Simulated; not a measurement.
Nudged elastic band run: Zr8PN8

Input:

```yaml
crystal:
  lattice:
    - [0.0, 4.5627, 4.5627]
    - [4.5627, 0.0, 4.5627]
    - [4.5627, 4.5627, 0.0]
  atoms:
    - { symbol: Zr, position: [-0.00153754, -0.000875, -0.00026673] }
    - { symbol: "N", position: [0.24285234, 0.22691561, 0.24284487] }
    - { symbol: Zr, position: [-0.00168409, -0.00055066, 0.50362363] }
    - { symbol: "N", position: [0.24258664, 0.22686854, 0.7880442] }
    - { symbol: Zr, position: [0.00372813, 0.48827126, 0.0040848] }
    - { symbol: "N", position: [0.23620314, 0.78607428, 0.24050312] }
    - { symbol: Zr, position: [-0.05287343, 0.49457102, 0.52947025] }
    - { symbol: "N", position: [0.24340994, 0.75714729, 0.74984275] }
    - { symbol: Zr, position: [0.50249303, -0.00113065, -0.00019668] }
    - { symbol: "N", position: [0.786961, 0.2270445, 0.24303467] }
    - { symbol: Zr, position: [0.49939521, -0.00053237, 0.50125384] }
    - { symbol: "N", position: [0.76452189, 0.20657818, 0.76439239] }
    - { symbol: Zr, position: [0.53071613, 0.49510187, -0.05691163] }
    - { symbol: "N", position: [0.74909715, 0.75669757, 0.24498004] }
    - { symbol: Zr, position: [0.52902486, 0.49462351, 0.52998528] }
    - { symbol: "N", position: [0.74936496, 0.75697315, 0.74975872] }
    - { symbol: P, position: [0.34725784, 0.4645014, 0.34205309] }
basis:
  ecutwfc: 420.0
kpoints:
  mp_grid: { grid: [3, 3, 3] }
hamiltonian:
  xc: pbe
  dispersion: d3bj
  pseudopotentials: { kind: paw, paw: { folder: soft_1 } }
scf:
  occupations: { method: gaussian, width: 0.05 }
  lower_state_search: "off"
neb:
  images: 3
  f_tol: 0.05
  initial_path: idpp
  max_iterations: 80
  spring: 2.0
  final_atoms:
    - { symbol: Zr, position: [0.05446965, 0.00491325, -0.02920796] }
    - { symbol: "N", position: [0.21260782, 0.27263335, 0.25786625] }
    - { symbol: Zr, position: [-0.0034805, 0.0109907, 0.49669691] }
    - { symbol: "N", position: [0.23563244, 0.29353206, 0.73580901] }
    - { symbol: Zr, position: [0.00138742, 0.50070858, -0.00241171] }
    - { symbol: "N", position: [0.25100565, 0.74239438, 0.25642023] }
    - { symbol: Zr, position: [0.00142153, 0.50056473, 0.50158415] }
    - { symbol: "N", position: [0.25108901, 0.74234737, 0.75126698] }
    - { symbol: Zr, position: [0.47014653, 0.00490177, -0.02969954] }
    - { symbol: "N", position: [0.75772729, 0.2726843, 0.25791073] }
    - { symbol: Zr, position: [0.47058929, 0.00489515, 0.55472387] }
    - { symbol: "N", position: [0.75769136, 0.2726339, 0.71277233] }
    - { symbol: Zr, position: [0.50023625, 0.50032409, 0.00038894] }
    - { symbol: "N", position: [0.76256701, 0.71382862, 0.2626625] }
    - { symbol: Zr, position: [0.49742881, 0.50071149, 0.50154724] }
    - { symbol: "N", position: [0.75626934, 0.74238041, 0.75117469] }
    - { symbol: P, position: [0.65456796, 0.03550663, 0.15484066] }
  order_check: true
```

Command:

```bash
$ dft run input.yaml --threads 4 --pin off --max-ram 10240MiB --backend cpu --events-out ev --progress --plain --runs-dir out
```

Output, in part (warnings, iteration lines):

```
NEB end point (image 0): max|allowed force component| = 2.921e-2 eV/Å (the criterion of neb.relax_end_points is 1.000e-2)
NEB iter   1: max|band force component| = 1.198e1 eV/Å  barrier→ = 4.5689 eV  barrier← = 4.5691 eV  Δτ_max = 0.1941 Å  (49 SCF iters)
NEB iter   2: max|band force component| = 1.464e0 eV/Å  barrier→ = 0.7416 eV  barrier← = 0.7419 eV  Δτ_max = 0.1305 Å  (24 SCF iters)
NEB iter   3: max|band force component| = 7.660e-1 eV/Å  barrier→ = 0.2130 eV  barrier← = 0.2132 eV  Δτ_max = 0.0523 Å  (19 SCF iters)
NEB iter   4: max|band force component| = 7.443e-1 eV/Å  barrier→ = 0.1217 eV  barrier← = 0.1219 eV  Δτ_max = 0.0842 Å  (20 SCF iters)
NEB iter   5: max|band force component| = 4.172e-1 eV/Å  barrier→ = 0.0609 eV  barrier← = 0.0611 eV  CI = image 1  Δτ_max = 0.1959 Å  (22 SCF iters)
NEB iter   6: max|band force component| = 1.085e0 eV/Å  barrier→ = 0.0579 eV  barrier← = 0.0581 eV  CI = image 1  Δτ_max = 0.0997 Å  (26 SCF iters)
NEB iter   7: max|band force component| = 8.783e-1 eV/Å  barrier→ = 0.0691 eV  barrier← = 0.0694 eV  CI = image 1  Δτ_max = 0.1006 Å  (23 SCF iters)
NEB iter   8: max|band force component| = 8.505e-1 eV/Å  barrier→ = 0.1325 eV  barrier← = 0.1327 eV  CI = image 1  Δτ_max = 0.0501 Å  (24 SCF iters)
[... lines left out ...]
NEB iter  80: max|band force component| = 3.167e0 eV/Å  barrier→ = 0.1407 eV  barrier← = 0.1410 eV  CI = image 2  Δτ_max = 0.1981 Å  (23 SCF iters)
Error: NEB band did not converge after 80 iterations, 2 of which met `neb.f_tol` and sent the band, or an image, back on the path (`neb.climbing`): max|band force component| = 3.17e0 eV/Å (threshold 5.0e-2), which iteration 32 met ahead of a move of the climbing image (`neb.f_tol`); raise …
```

It did not converge within its limit. The band force fell under the threshold earlier too, but the program's further tests of the path sent the band on. The band didn't meet its force threshold, so its energies are provisional: the largest band force was still 3.17 eV/Å, and over the last iterations the top moved between 0.14 and 0.26 eV. Neighbouring images lie up to 2.3 Å apart, so the band is torn or far too coarse. Inner images lie below an end point, which means an intermediate or an end that isn't the lowest structure nearby. Limits of this set-up: coarse k mesh, a small cell, in which the defect meets its images, a typed lattice constant that wasn't relaxed here.

Final band (atoms are numbered from 1 in the order of the input):

```tsv
image	path coordinate (Å)	energy (eV)	N6–P17 (Å)	Zr7–P17 (Å)	Zr15–P17 (Å)
0	0.00	0.000	1.69	2.19	2.18
1	2.28	-2.026	2.66	2.31	3.64
2	4.41	0.141	3.38	3.03	3.54
3	5.15	0.095	3.23	3.62	3.14
4	5.90	0.000	3.57	3.39	3.38
```

Time of the run: 40 min on 4 threads of Arm Neoverse V2, on a shared host, peak memory 1.5 GiB.
